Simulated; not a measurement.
# LaBi: elastic constants, part 2 of 4

Aim: the elastic tensor from the stress of slightly strained cells, and the moduli that follow. Runs: cell and atoms relaxed (PAW); reference run (PAW); cell relaxed at 20 GPa (PAW); at 20 GPa (PAW).

DFT PBEsol. The steps go on from the part before.

## Step 3: Reference run, PAW

The COD entry's cell or inner coordinates are ideal or old and differ from later refinements, so a difference from it is no clean test against experiment.

Input file input.yaml:

```yaml
crystal:
  lattice:
    - [0.0, 3.27831847492, 3.27831847492]
    - [3.27831847492, 0.0, 3.27831847492]
    - [3.27831847492, 3.27831847492, 0.0]
  atoms:
    - { symbol: La, position: [0.0, 0.0, 0.0] }
    - { symbol: Bi, position: [0.5, 0.5, 0.5] }
kpoints:
  mp_grid: { grid: [12, 12, 12] }
scf:
  occupations: { method: fermi_dirac, width: 0.08 }
hamiltonian:
  xc: pbesol
  pseudopotentials: { kind: paw }
elastic:
  mode: relaxed_ion
  stencil: four_point
  amplitude: 0.008
```

On the command line:

```console
$ dft run input.yaml --threads 1 --pin off --max-ram 2048MiB --backend cpu --events-out ev --progress --plain --runs-dir out
```

The log of the run:

```text
Engine: dft
Pseudopotentials: kind: paw
Pseudopotential: La, paw, valence charge 11, recommended cutoff 420 eV (normal), La.paw
Pseudopotential: Bi, paw, valence charge 15, recommended cutoff 420 eV (normal), Bi.paw
Functional definition: PBEsol
  exchange = pbesol_x
  correlation = pbesol_c
Crystal: 2 atoms, lattice volume = 70.467 Å³
Basis set: ecut = 420 eV, 1411 PW (Γ), exchange–correlation on 64×64×64 points (8 copies of the dense FFT grid, shifted against one another)
Bands: 17, of which v1, the nominal top of the filled ones, is band 13 counted from 1 (12 counted from 0)
Symmetry: 48 space group operations
Space group: Fm-3m (ITA 225), of the structure as read, at distance tolerance 4.1e-5 Å
k-points: 72 of 1728
Non-local potential: La, projectors of the file, l = 0: 3, l = 1: 2, l = 2: 2, l = 3: 3
Non-local potential: Bi, projectors of the file, l = 0: 2, l = 1: 2, l = 2: 2, l = 3: 2
PAW form: soft (Blöchl's): semilocal exchange-correlation on the pseudo side does not see the compensation charge
PAW frozen core: La, regenerated for the run's functional, and the local potential with it (the file was generated under x = pbe(κ = 0.804, μ = 0.2195149727645171), c = pbe(β = 0.06672455060314922))
PAW frozen core: Bi, regenerated for the run's functional, and the local potential with it (the file was generated under x = pbe(κ = 0.804, μ = 0.2195149727645171), c = pbe(β = 0.06672455060314922))
PAW one-centre angular grid: La, 590 points (default); XC on 64 Gauss nodes
PAW one-centre angular grid: Bi, 590 points (default); XC on 64 Gauss nodes
Initial density: superposition of atomic densities (neutral atoms: chi_scale 0, normalization atom), corrected by the library's trained network
Initial wavefunctions: pseudopotential atomic-orbital guess
Functional: x = pbesol(κ = 0.804, μ = 0.12345679012345678), c = pbesol(β = 0.046)
SCF iter   1: F=—  HF=-18405.406001 eV  |F-HF|=—  |Δ(HF+E_count)|=         —  Δρ=1.83e-3  dr2=3.95e-3  ethr=1.77e-3  ⟨swp⟩=4.1  Hψ=5151  notcnv=0
preconditioner: auto → Kerker (q_TF=auto, 2.311 Å⁻¹)  [metal: Δε(μ)=0.074 eV  Ē_g=16.043 eV  σ=0.080 eV  W_gap=0.23  n_scr=14 (ndim 8)  ℏωp=21.7 eV  f_vac=0.000  D(μ)=0.29/eV (n_scr^D=0)]
SCF iter   2: F=—  HF=-18405.405667 eV  |F-HF|=—  |Δ(HF+E_count)|=   3.34e-4  Δρ=1.11e-3  dr2=1.45e-3  ethr=1.52e-5  ⟨swp⟩=2.0  Hψ=3026  notcnv=0
SCF iter   3: F=—  HF=-18405.405404 eV  |F-HF|=—  |Δ(HF+E_count)|=   2.63e-4  Δρ=3.39e-4  dr2=1.44e-4  ethr=5.59e-6  ⟨swp⟩=3.0  Hψ=2225  notcnv=0
SCF iter   4: F=—  HF=-18405.405372 eV  |F-HF|=—  |Δ(HF+E_count)|=   3.23e-5  Δρ=1.17e-4  dr2=1.60e-5  ethr=5.53e-7  ⟨swp⟩=2.9  Hψ=2206  notcnv=0
SCF iter   5: F=—  HF=-18405.405367 eV  |F-HF|=—  |Δ(HF+E_count)|=   4.40e-6  Δρ=3.74e-5  dr2=1.13e-6  ethr=6.16e-8  ⟨swp⟩=2.5  Hψ=1802  notcnv=0
SCF iter   6: F=—  HF=-18405.405370 eV  |F-HF|=—  |Δ(HF+E_count)|=   2.41e-6  Δρ=8.70e-6  dr2=6.10e-8  ethr=4.34e-9  ⟨swp⟩=2.1  Hψ=2103  notcnv=0
SCF iter   7: F=—  HF=-18405.405370 eV  |F-HF|=—  |Δ(HF+E_count)|=   3.55e-8  Δρ=2.13e-6  dr2=4.82e-9  ethr=2.34e-10  ⟨swp⟩=2.0  Hψ=1478  notcnv=0
SCF iter   8: F=—  HF=-18405.405370 eV  |F-HF|=—  |Δ(HF+E_count)|=  2.73e-10  Δρ=2.27e-7  dr2=5.33e-11  ethr=1.86e-11  ⟨swp⟩=2.2  Hψ=1766  notcnv=0
SCF iter   9: F=—  HF=-18405.405370 eV  |F-HF|=—  |Δ(HF+E_count)|=  7.28e-12  Δρ=4.60e-8  dr2=1.43e-12  ethr=2.05e-13 (applied; sched 1.00e-12)  ⟨swp⟩=2.1  Hψ=2135  notcnv=0
SCF iter  10: F=-18405.405370 eV  HF=-18405.405370 eV  |F-HF|=3.64e-12  |Δ(HF+E_count)|=  7.28e-12  Δρ=5.26e-9  dr2=1.97e-14  ethr=1.00e-12  ⟨swp⟩=5.9  Hψ=5648  notcnv=0
SCF 1 converged in 10 iterations: F = -18405.405370 eV  dr2 = 1.97e-14
Crystal: 2 atoms, lattice volume = 69.339 Å³
Basis set: ecut = 420 eV, 1363 PW (Γ), exchange–correlation on 64×64×64 points (8 copies of the dense FFT grid, shifted against one another)
Symmetry: 16 space group operations
k-points: 163 of 1728
Initial density: handed on by an earlier stage of this run
Initial wavefunctions: those handed on with the density
iter 1 solved again at ethr=1.18e-5 eV; its pass at ethr=3.10e-3 eV (dr2=3.07e-3 eV) is discarded
SCF iter   1: F=—  HF=-18405.398617 eV  |F-HF|=—  |Δ(HF+E_count)|=         —  Δρ=1.46e-3  dr2=3.11e-3  ethr=1.18e-5  ⟨swp⟩=2.0  Hψ=24627  notcnv=0
preconditioner: auto → Kerker (q_TF=auto, 2.317 Å⁻¹)  [metal: Δε(μ)=0.037 eV  Ē_g=16.026 eV  σ=0.080 eV  W_gap=0.12  n_scr=14 (ndim 8)  ℏωp=21.8 eV  f_vac=0.000  D(μ)=0.30/eV (n_scr^D=0)]
SCF iter   2: F=—  HF=-18405.397896 eV  |F-HF|=—  |Δ(HF+E_count)|=   7.20e-4  Δρ=9.34e-4  dr2=1.25e-3  ethr=1.18e-5  ⟨swp⟩=1.7  Hψ=3461  notcnv=0
SCF iter   3: F=—  HF=-18405.397422 eV  |F-HF|=—  |Δ(HF+E_count)|=   4.74e-4  Δρ=1.57e-4  dr2=2.86e-5  ethr=4.82e-6  ⟨swp⟩=2.0  Hψ=3886  notcnv=0
SCF iter   4: F=—  HF=-18405.397417 eV  |F-HF|=—  |Δ(HF+E_count)|=   5.25e-6  Δρ=6.19e-5  dr2=4.01e-6  ethr=1.10e-7  ⟨swp⟩=2.2  Hψ=4449  notcnv=0
SCF iter   5: F=—  HF=-18405.397413 eV  |F-HF|=—  |Δ(HF+E_count)|=   3.77e-6  Δρ=1.12e-5  dr2=7.90e-8  ethr=1.54e-8  ⟨swp⟩=2.1  Hψ=3984  notcnv=0
SCF iter   6: F=—  HF=-18405.397410 eV  |F-HF|=—  |Δ(HF+E_count)|=   3.20e-6  Δρ=3.14e-6  dr2=8.00e-9  ethr=3.04e-10  ⟨swp⟩=2.1  Hψ=4807  notcnv=0
SCF iter   7: F=—  HF=-18405.397410 eV  |F-HF|=—  |Δ(HF+E_count)|=   1.38e-9  Δρ=9.48e-7  dr2=7.05e-10  ethr=3.08e-11  ⟨swp⟩=2.2  Hψ=4643  notcnv=0
SCF iter   8: F=—  HF=-18405.397410 eV  |F-HF|=—  |Δ(HF+E_count)|=  8.73e-11  Δρ=1.41e-7  dr2=1.38e-11  ethr=2.71e-12  ⟨swp⟩=2.1  Hψ=4655  notcnv=0
SCF iter   9: F=—  HF=-18405.397410 eV  |F-HF|=—  |Δ(HF+E_count)|=    0.00e0  Δρ=3.56e-8  dr2=1.23e-12  ethr=5.30e-14 (applied; sched 1.00e-12)  ⟨swp⟩=2.0  Hψ=5043  notcnv=0
SCF iter  10: F=—  HF=-18405.397410 eV  |F-HF|=—  |Δ(HF+E_count)|=  3.64e-12  Δρ=1.25e-8  dr2=1.93e-13  ethr=4.73e-15 (applied; sched 1.00e-12)  ⟨swp⟩=2.6  Hψ=5155  notcnv=0
SCF iter  11: F=-18405.397410 eV  HF=-18405.397410 eV  |F-HF|=7.28e-12  |Δ(HF+E_count)|=  7.28e-12  Δρ=3.31e-9  dr2=1.15e-14  ethr=1.00e-12  ⟨swp⟩=4.5  Hψ=9987  notcnv=0
SCF 2 converged in 11 iterations: F = -18405.397410 eV  dr2 = 1.15e-14
Crystal: 2 atoms, lattice volume = 71.594 Å³
Basis set: ecut = 420 eV, 1419 PW (Γ), exchange–correlation on 64×64×64 points (8 copies of the dense FFT grid, shifted against one another)
iter 1 solved again at ethr=2.94e-8 eV; its pass at ethr=3.10e-3 eV (dr2=7.65e-6 eV) is discarded
SCF iter   1: F=—  HF=-18405.398406 eV  |F-HF|=—  |Δ(HF+E_count)|=         —  Δρ=1.23e-4  dr2=9.07e-6  ethr=2.94e-8  ⟨swp⟩=3.0  Hψ=22505  notcnv=0
preconditioner: auto → Kerker (q_TF=auto, 2.304 Å⁻¹)  [metal: Δε(μ)=0.027 eV  Ē_g=5.263 eV  σ=0.080 eV  W_gap=0.08  n_scr=14 (ndim 8)  ℏωp=12.4 eV  f_vac=0.000  D(μ)=0.29/eV (n_scr^D=0)]
SCF iter   2: F=—  HF=-18405.398412 eV  |F-HF|=—  |Δ(HF+E_count)|=   5.84e-6  Δρ=6.94e-5  dr2=3.64e-6  ethr=2.94e-8  ⟨swp⟩=1.9  Hψ=3252  notcnv=0
SCF iter   3: F=—  HF=-18405.398409 eV  |F-HF|=—  |Δ(HF+E_count)|=   2.43e-6  Δρ=1.12e-5  dr2=1.54e-7  ethr=1.40e-8  ⟨swp⟩=2.0  Hψ=3639  notcnv=0
SCF iter   4: F=—  HF=-18405.398412 eV  |F-HF|=—  |Δ(HF+E_count)|=   3.14e-6  Δρ=4.15e-6  dr2=1.15e-8  ethr=5.93e-10  ⟨swp⟩=2.1  Hψ=4167  notcnv=0
SCF iter   5: F=—  HF=-18405.398412 eV  |F-HF|=—  |Δ(HF+E_count)|=   7.02e-9  Δρ=8.72e-7  dr2=4.23e-10  ethr=4.42e-11  ⟨swp⟩=2.3  Hψ=4809  notcnv=0
SCF iter   6: F=—  HF=-18405.398412 eV  |F-HF|=—  |Δ(HF+E_count)|=  1.60e-10  Δρ=2.97e-7  dr2=6.93e-11  ethr=1.63e-12  ⟨swp⟩=2.1  Hψ=4786  notcnv=0
SCF iter   7: F=—  HF=-18405.398412 eV  |F-HF|=—  |Δ(HF+E_count)|=  1.46e-11  Δρ=5.44e-8  dr2=2.59e-12  ethr=2.67e-13 (applied; sched 1.00e-12)  ⟨swp⟩=2.1  Hψ=4556  notcnv=0
SCF iter   8: F=-18405.398412 eV  HF=-18405.398412 eV  |F-HF|=3.64e-12  |Δ(HF+E_count)|=    0.00e0  Δρ=1.09e-8  dr2=7.03e-14  ethr=1.00e-12  ⟨swp⟩=4.0  Hψ=13489  notcnv=0
SCF 3 converged in 8 iterations: F = -18405.398412 eV  dr2 = 7.03e-14
Crystal: 2 atoms, lattice volume = 71.030 Å³
SCF iter   1: F=—  HF=-18405.403571 eV  |F-HF|=—  |Δ(HF+E_count)|=         —  Δρ=1.60e-5  dr2=4.21e-9  ethr=1.00e-12  ⟨swp⟩=15.2  Hψ=30281  notcnv=0
preconditioner: auto → Kerker (q_TF=auto, 2.308 Å⁻¹)  [metal: Δε(μ)=0.050 eV  Ē_g=5.290 eV  σ=0.080 eV  W_gap=0.16  n_scr=14 (ndim 8)  ℏωp=12.5 eV  f_vac=0.000  D(μ)=0.29/eV (n_scr^D=0)]
SCF iter   2: F=—  HF=-18405.403571 eV  |F-HF|=—  |Δ(HF+E_count)|=   2.18e-7  Δρ=8.12e-6  dr2=1.12e-9  ethr=1.00e-12  ⟨swp⟩=2.3  Hψ=5026  notcnv=0
SCF iter   3: F=—  HF=-18405.403571 eV  |F-HF|=—  |Δ(HF+E_count)|=   7.51e-8  Δρ=7.26e-8  dr2=7.39e-12  ethr=1.00e-12  ⟨swp⟩=2.0  Hψ=3267  notcnv=0
SCF iter   4: F=—  HF=-18405.403571 eV  |F-HF|=—  |Δ(HF+E_count)|=  7.28e-12  Δρ=3.18e-8  dr2=9.39e-13  ethr=2.84e-14 (applied; sched 1.00e-12)  ⟨swp⟩=2.1  Hψ=4429  notcnv=0
SCF iter   5: F=-18405.403571 eV  HF=-18405.403571 eV  |F-HF|=1.09e-11  |Δ(HF+E_count)|=    0.00e0  Δρ=6.14e-9  dr2=3.98e-14  ethr=1.00e-12  ⟨swp⟩=3.8  Hψ=12229  notcnv=0
SCF 4 converged in 5 iterations: F = -18405.403571 eV  dr2 = 3.98e-14
Crystal: 2 atoms, lattice volume = 69.903 Å³
SCF iter   1: F=—  HF=-18405.403450 eV  |F-HF|=—  |Δ(HF+E_count)|=         —  Δρ=1.21e-5  dr2=2.61e-9  ethr=1.00e-12  ⟨swp⟩=15.1  Hψ=30401  notcnv=0
preconditioner: auto → Kerker (q_TF=auto, 2.314 Å⁻¹)  [metal: Δε(μ)=0.049 eV  Ē_g=16.032 eV  σ=0.080 eV  W_gap=0.15  n_scr=14 (ndim 8)  ℏωp=21.8 eV  f_vac=0.000  D(μ)=0.29/eV (n_scr^D=0)]
SCF iter   2: F=—  HF=-18405.403450 eV  |F-HF|=—  |Δ(HF+E_count)|=   9.36e-8  Δρ=6.14e-6  dr2=7.21e-10  ethr=1.00e-12  ⟨swp⟩=2.3  Hψ=4973  notcnv=0
SCF iter   3: F=—  HF=-18405.403450 eV  |F-HF|=—  |Δ(HF+E_count)|=   3.22e-8  Δρ=8.87e-8  dr2=8.01e-12  ethr=1.00e-12  ⟨swp⟩=2.0  Hψ=3319  notcnv=0
SCF iter   4: F=—  HF=-18405.403450 eV  |F-HF|=—  |Δ(HF+E_count)|=  3.64e-12  Δρ=2.81e-8  dr2=6.51e-13  ethr=3.08e-14 (applied; sched 1.00e-12)  ⟨swp⟩=2.1  Hψ=4457  notcnv=0
SCF iter   5: F=-18405.403450 eV  HF=-18405.403450 eV  |F-HF|=0.00e0  |Δ(HF+E_count)|=  3.64e-12  Δρ=5.70e-9  dr2=3.25e-14  ethr=1.00e-12  ⟨swp⟩=5.0  Hψ=11606  notcnv=0
SCF 5 converged in 5 iterations: F = -18405.403450 eV  dr2 = 3.25e-14
Crystal: 2 atoms, lattice volume = 70.462 Å³
Basis set: ecut = 420 eV, 1387 PW (Γ), exchange–correlation on 64×64×64 points (8 copies of the dense FFT grid, shifted against one another)
Symmetry: 8 space group operations
k-points: 280 of 1728
iter 1 solved again at ethr=4.43e-7 eV; its pass at ethr=3.10e-3 eV (dr2=1.15e-4 eV) is discarded
SCF iter   1: F=—  HF=-18405.404486 eV  |F-HF|=—  |Δ(HF+E_count)|=         —  Δρ=4.59e-4  dr2=1.20e-4  ethr=4.43e-7  ⟨swp⟩=3.0  Hψ=43360  notcnv=0
preconditioner: auto → Kerker (q_TF=auto, 2.311 Å⁻¹)  [metal: Δε(μ)=0.023 eV  Ē_g=5.317 eV  σ=0.080 eV  W_gap=0.07  n_scr=14 (ndim 8)  ℏωp=12.5 eV  f_vac=0.000  D(μ)=0.29/eV (n_scr^D=0)]
SCF iter   2: F=—  HF=-18405.404474 eV  |F-HF|=—  |Δ(HF+E_count)|=   1.17e-5  Δρ=2.77e-4  dr2=4.45e-5  ethr=4.43e-7  ⟨swp⟩=1.0  Hψ=4764  notcnv=0
SCF iter   3: F=—  HF=-18405.404472 eV  |F-HF|=—  |Δ(HF+E_count)|=   2.10e-6  Δρ=2.78e-5  dr2=5.91e-7  ethr=1.71e-7  ⟨swp⟩=2.5  Hψ=7733  notcnv=0
SCF iter   4: F=—  HF=-18405.404471 eV  |F-HF|=—  |Δ(HF+E_count)|=   1.48e-6  Δρ=6.42e-6  dr2=6.92e-8  ethr=2.27e-9  ⟨swp⟩=2.0  Hψ=7573  notcnv=0
SCF iter   5: F=—  HF=-18405.404471 eV  |F-HF|=—  |Δ(HF+E_count)|=   6.72e-9  Δρ=2.03e-6  dr2=5.40e-9  ethr=2.66e-10  ⟨swp⟩=2.0  Hψ=6648  notcnv=0
SCF iter   6: F=—  HF=-18405.404471 eV  |F-HF|=—  |Δ(HF+E_count)|=   1.99e-9  Δρ=5.88e-7  dr2=3.01e-10  ethr=2.08e-11  ⟨swp⟩=2.3  Hψ=8037  notcnv=0
SCF iter   7: F=—  HF=-18405.404471 eV  |F-HF|=—  |Δ(HF+E_count)|=  3.27e-11  Δρ=1.37e-7  dr2=1.09e-11  ethr=1.16e-12  ⟨swp⟩=2.0  Hψ=8108  notcnv=0
SCF iter   8: F=—  HF=-18405.404471 eV  |F-HF|=—  |Δ(HF+E_count)|=    0.00e0  Δρ=2.57e-8  dr2=2.36e-13  ethr=4.21e-14 (applied; sched 1.00e-12)  ⟨swp⟩=2.0  Hψ=8295  notcnv=0
SCF iter   9: F=-18405.404471 eV  HF=-18405.404471 eV  |F-HF|=1.46e-11  |Δ(HF+E_count)|=  7.28e-12  Δρ=4.11e-9  dr2=7.84e-15  ethr=1.00e-12  ⟨swp⟩=4.9  Hψ=19109  notcnv=0
SCF 6 converged in 9 iterations: F = -18405.404471 eV  dr2 = 7.84e-15
iter 1 solved again at ethr=1.57e-9 eV; its pass at ethr=3.10e-3 eV (dr2=4.09e-7 eV) is discarded
SCF iter   1: F=—  HF=-18405.404471 eV  |F-HF|=—  |Δ(HF+E_count)|=         —  Δρ=4.37e-5  dr2=4.88e-7  ethr=1.57e-9  ⟨swp⟩=3.0  Hψ=40250  notcnv=0
preconditioner: auto → Kerker (q_TF=auto, 2.311 Å⁻¹)  [metal: Δε(μ)=0.026 eV  Ē_g=5.317 eV  σ=0.080 eV  W_gap=0.08  n_scr=14 (ndim 8)  ℏωp=12.5 eV  f_vac=0.000  D(μ)=0.29/eV (n_scr^D=0)]
SCF iter   2: F=—  HF=-18405.404470 eV  |F-HF|=—  |Δ(HF+E_count)|=   2.65e-7  Δρ=2.35e-5  dr2=1.87e-7  ethr=1.57e-9  ⟨swp⟩=1.5  Hψ=4967  notcnv=0
SCF iter   3: F=—  HF=-18405.404471 eV  |F-HF|=—  |Δ(HF+E_count)|=   3.71e-7  Δρ=2.82e-6  dr2=2.17e-9  ethr=7.20e-10  ⟨swp⟩=2.0  Hψ=5906  notcnv=0
SCF iter   4: F=—  HF=-18405.404471 eV  |F-HF|=—  |Δ(HF+E_count)|=   5.60e-9  Δρ=6.47e-7  dr2=1.85e-10  ethr=8.35e-12  ⟨swp⟩=2.3  Hψ=7606  notcnv=0
SCF iter   5: F=—  HF=-18405.404471 eV  |F-HF|=—  |Δ(HF+E_count)|=  2.44e-10  Δρ=1.12e-7  dr2=1.42e-11  ethr=7.10e-13 (applied; sched 1.00e-12)  ⟨swp⟩=2.2  Hψ=7619  notcnv=0
SCF iter   6: F=—  HF=-18405.404471 eV  |F-HF|=—  |Δ(HF+E_count)|=  7.28e-12  Δρ=3.84e-8  dr2=1.39e-12  ethr=5.46e-14 (applied; sched 1.00e-12)  ⟨swp⟩=2.1  Hψ=6772  notcnv=0
SCF iter   7: F=-18405.404471 eV  HF=-18405.404471 eV  |F-HF|=3.64e-12  |Δ(HF+E_count)|=  7.28e-12  Δρ=1.01e-8  dr2=7.34e-14  ethr=1.00e-12  ⟨swp⟩=3.8  Hψ=21837  notcnv=0
SCF 7 converged in 7 iterations: F = -18405.404471 eV  dr2 = 7.34e-14
Crystal: 2 atoms, lattice volume = 70.465 Å³
SCF iter   1: F=—  HF=-18405.405147 eV  |F-HF|=—  |Δ(HF+E_count)|=         —  Δρ=9.36e-6  dr2=1.31e-9  ethr=1.00e-12  ⟨swp⟩=15.0  Hψ=50992  notcnv=0
preconditioner: auto → Kerker (q_TF=auto, 2.311 Å⁻¹)  [metal: Δε(μ)=0.037 eV  Ē_g=5.316 eV  σ=0.080 eV  W_gap=0.11  n_scr=14 (ndim 8)  ℏωp=12.5 eV  f_vac=0.000  D(μ)=0.29/eV (n_scr^D=0)]
SCF iter   2: F=—  HF=-18405.405147 eV  |F-HF|=—  |Δ(HF+E_count)|=   7.71e-8  Δρ=4.74e-6  dr2=3.39e-10  ethr=1.00e-12  ⟨swp⟩=1.0  Hψ=7003  notcnv=0
SCF iter   3: F=—  HF=-18405.405147 eV  |F-HF|=—  |Δ(HF+E_count)|=   2.65e-8  Δρ=2.87e-8  dr2=1.52e-12  ethr=1.00e-12  ⟨swp⟩=1.0  Hψ=4761  notcnv=0
SCF iter   4: F=—  HF=-18405.405147 eV  |F-HF|=—  |Δ(HF+E_count)|=    0.00e0  Δρ=1.57e-8  dr2=4.56e-13  ethr=1.00e-12  ⟨swp⟩=5.1  Hψ=20442  notcnv=0
SCF iter   5: F=-18405.405147 eV  HF=-18405.405147 eV  |F-HF|=0.00e0  |Δ(HF+E_count)|=    0.00e0  Δρ=1.99e-9  dr2=2.23e-15  ethr=1.00e-12  ⟨swp⟩=3.3  Hψ=19546  notcnv=0
SCF 8 converged in 5 iterations: F = -18405.405147 eV  dr2 = 2.23e-15
SCF iter   1: F=—  HF=-18405.405147 eV  |F-HF|=—  |Δ(HF+E_count)|=         —  Δρ=9.36e-6  dr2=1.31e-9  ethr=1.00e-12  ⟨swp⟩=14.8  Hψ=51071  notcnv=0
SCF iter   2: F=—  HF=-18405.405147 eV  |F-HF|=—  |Δ(HF+E_count)|=   7.71e-8  Δρ=4.74e-6  dr2=3.39e-10  ethr=1.00e-12  ⟨swp⟩=1.0  Hψ=7008  notcnv=0
SCF iter   3: F=—  HF=-18405.405147 eV  |F-HF|=—  |Δ(HF+E_count)|=   2.65e-8  Δρ=2.89e-8  dr2=1.54e-12  ethr=1.00e-12  ⟨swp⟩=1.0  Hψ=4763  notcnv=0
SCF iter   4: F=—  HF=-18405.405147 eV  |F-HF|=—  |Δ(HF+E_count)|=    0.00e0  Δρ=1.54e-8  dr2=4.34e-13  ethr=1.00e-12  ⟨swp⟩=5.1  Hψ=20444  notcnv=0
SCF iter   5: F=-18405.405147 eV  HF=-18405.405147 eV  |F-HF|=0.00e0  |Δ(HF+E_count)|=  3.64e-12  Δρ=2.12e-9  dr2=2.74e-15  ethr=1.00e-12  ⟨swp⟩=3.4  Hψ=19320  notcnv=0
SCF 9 converged in 5 iterations: F = -18405.405147 eV  dr2 = 2.74e-15
SCF converged after 10 iterations
Free energy (F): -18405.405370 eV
Harris-Foulkes:  -18405.405370 eV  (|F-HF|=3.64e-12)
Internal energy: -18405.398777 eV  (E = F + TS)
E sigma→0 (E₀):  -18405.402073 eV
Entropy (-TS):   -0.006593 eV (-3.297 meV/atom)
Fermi energy:    10.217661 eV
--- Per-component energies (eV) ---
  E_band       = -143.843687
  E_kinetic    = 496.325910
  E_local      = -1936.267448  (includes V_loc(G=0)·N_el)
  E_nonlocal   = 656.781039
  E_hartree    = 641.716599
  E_xc         = -288.024145
  E_vxc        = -290.869382  (∫ρ·V_xc dr)
  E_paw        = -15839.321350  (= ΣΔE_a)
  E_vpaw       = -353.246528  (= ΣTr[D̂ρ^β])
  E_aug_tail   = -0.000475  (compensation charges beyond the density's cutoff)
  E_ewald      = -2136.868168
  E_core_change = 0.259262  (= ΣΔE_core)
  E_smearing   = -0.006593  (= −TS)
  E_closure    = 0.000000  (closes the sum)
  Σ components = -18405.405370   (vs F -18405.405370, Δ=0.00e0)
--- Forces (eV/Å), atoms counted from 1 ---
  atom   1  La    -0.00000000     0.00000000     0.00000000
  atom   2  Bi     0.00000000    -0.00000000    -0.00000000
  max |Σ_I F_I| component: 1.24e-28 eV/Å
--- Stress (GPa, compression-positive) ---
       -0.000635       0.000000      -0.000000
        0.000000      -0.000635       0.000000
        0.000000       0.000000      -0.000635
  P = ⅓ Tr σ = -0.0006 GPa (-0.006 kbar)
--- Band table (eV; the first three rows and the last of 72) ---
  k-point 0: bands = ["-22.4775", "-11.4668", "-11.4668", "-11.4135", "-11.4135", "-11.4135", "-6.0957", "-6.0957", "-6.0957", "-0.3102", "10.4370", "10.4370", "10.4370", "11.3983", "11.3983", "11.3983", "11.9316"]
  k-point 1: bands = ["-22.4763", "-11.4681", "-11.4681", "-11.4134", "-11.4131", "-11.4131", "-6.1219", "-6.0931", "-6.0931", "-0.2433", "9.9462", "10.1846", "10.1846", "11.4128", "11.4793", "11.4793", "12.0146"]
  k-point 2: bands = ["-22.4732", "-11.4716", "-11.4716", "-11.4134", "-11.4120", "-11.4120", "-6.1915", "-6.0862", "-6.0862", "-0.0581", "9.0555", "9.6920", "9.6920", "11.4051", "11.6547", "11.6547", "12.1388"]
  k-point 71: bands = ["-22.4573", "-11.4769", "-11.4554", "-11.4101", "-11.4101", "-11.4015", "-6.2526", "-6.2526", "-6.1880", "0.3702", "8.3902", "8.7227", "8.7227", "11.7730", "11.7730", "12.1455", "12.1455"]
--- Elastic constants: 2 strain directions × 4 members + reference (group order 48) ---
  dense FFT box of the reference and of every strained cell: 32×32×32
  strains applied: 11, 23; error gains: componentwise 1.00 (the most a stress slope's error grows in a printed constant), spectral 1.73 (1 for all six strains in a standard setting)
  C = ∂σ_k/∂η_j (tension-positive GPa; Voigt order 11 22 33 23 13 12):
       132.201     12.828     12.828     -0.000      0.000     -0.000
        12.828    132.201     12.828      0.000     -0.000      0.000
        12.828     12.828    132.201      0.000      0.000     -0.000
        -0.000      0.000      0.000     16.010      0.000     -0.000
        -0.000     -0.000      0.000     -0.000     16.010     -0.000
         0.000     -0.000      0.000     -0.000     -0.000     16.010
  reference stress σ⁰ (GPa):      0.001      0.001      0.001     -0.000      0.000     -0.000
  C* (energy form; C + prestress term) asymmetry max|C*_kj − C*_jk| = 8.882e-15 GPa — a small one proves nothing (zero by symmetry where the batch's group is 432, −43m or m−3m); a large one is finite-difference/SCF noise where every solve meets its electron count
  moduli (Voigt/Reuss/Hill, GPa): K = 52.62/52.62/52.62   G = 33.48/22.64/28.06   E = 71.47   ν = 0.274
  mechanically stable: yes (min eigenvalue of sym C = 16.01 GPa)
  strain η (Voigt 11):  stress-route row diagonal C_11 = 132.20 GPa, energy-path curvature d²(F+E_count+ΔE)/dδ²/Ω₀ = 132.20 GPa
    cells at ±δ against ±2δ: C11 132.37 and 132.89 GPa, apart by 0.39 % of the column's largest entry
         δ    σ_11 (GPa)             F (eV)   n_scf  n_hpsi   n_pw
    -1.600e-2      -2.3414      -18405.3974099      11   78755   1377   relax 0 steps, max|allowed force component| 3.79e-29 eV/Å
    -8.000e-3      -1.1122      -18405.4034499       5   58832   1383   relax 0 steps, max|allowed force component| 1.10e-29 eV/Å
     8.000e-3       1.0058      -18405.4035713       5   59352   1411   relax 0 steps, max|allowed force component| 9.86e-32 eV/Å
     1.600e-2       1.9110      -18405.3984124       8   65321   1419   relax 0 steps, max|allowed force component| 1.88e-29 eV/Å
  strain η (Voigt 23):  stress-route row diagonal C_44 = 16.01 GPa, energy-path curvature d²(F+E_count+ΔE)/dδ²/Ω₀ = 16.01 GPa
    cells at ±δ against ±2δ: C44 16.01 and 16.01 GPa, apart by 0.00 % of the column's largest entry
         δ    σ_23 (GPa)             F (eV)   n_scf  n_hpsi   n_pw
    -1.600e-2      -0.2561      -18405.4044709       9  120691   1397   relax 0 steps, max|allowed force component| 7.73e-29 eV/Å
    -8.000e-3      -0.1281      -18405.4051475       5  109650   1399   relax 0 steps, max|allowed force component| 1.80e-28 eV/Å
     8.000e-3       0.1281      -18405.4051475       5  109724   1399   relax 0 steps, max|allowed force component| 2.18e-28 eV/Å
     1.600e-2       0.2561      -18405.4044709       7  101963   1397   relax 0 steps, max|allowed force component| 6.51e-30 eV/Å
```

Wall time 96 s (1 thread of Intel Xeon Platinum 8488C (Sapphire Rapids), shared host); peak memory 0.65 GiB.

C in GPa (Voigt order xx, yy, zz, yz, xz, xy):

```
132.2  12.8  12.8   0.0   0.0   0.0
 12.8 132.2  12.8   0.0   0.0   0.0
 12.8  12.8 132.2   0.0   0.0   0.0
  0.0   0.0   0.0  16.0   0.0   0.0
  0.0   0.0   0.0   0.0  16.0   0.0
  0.0   0.0   0.0   0.0   0.0  16.0
```

(Continued in part 3 of 4.)
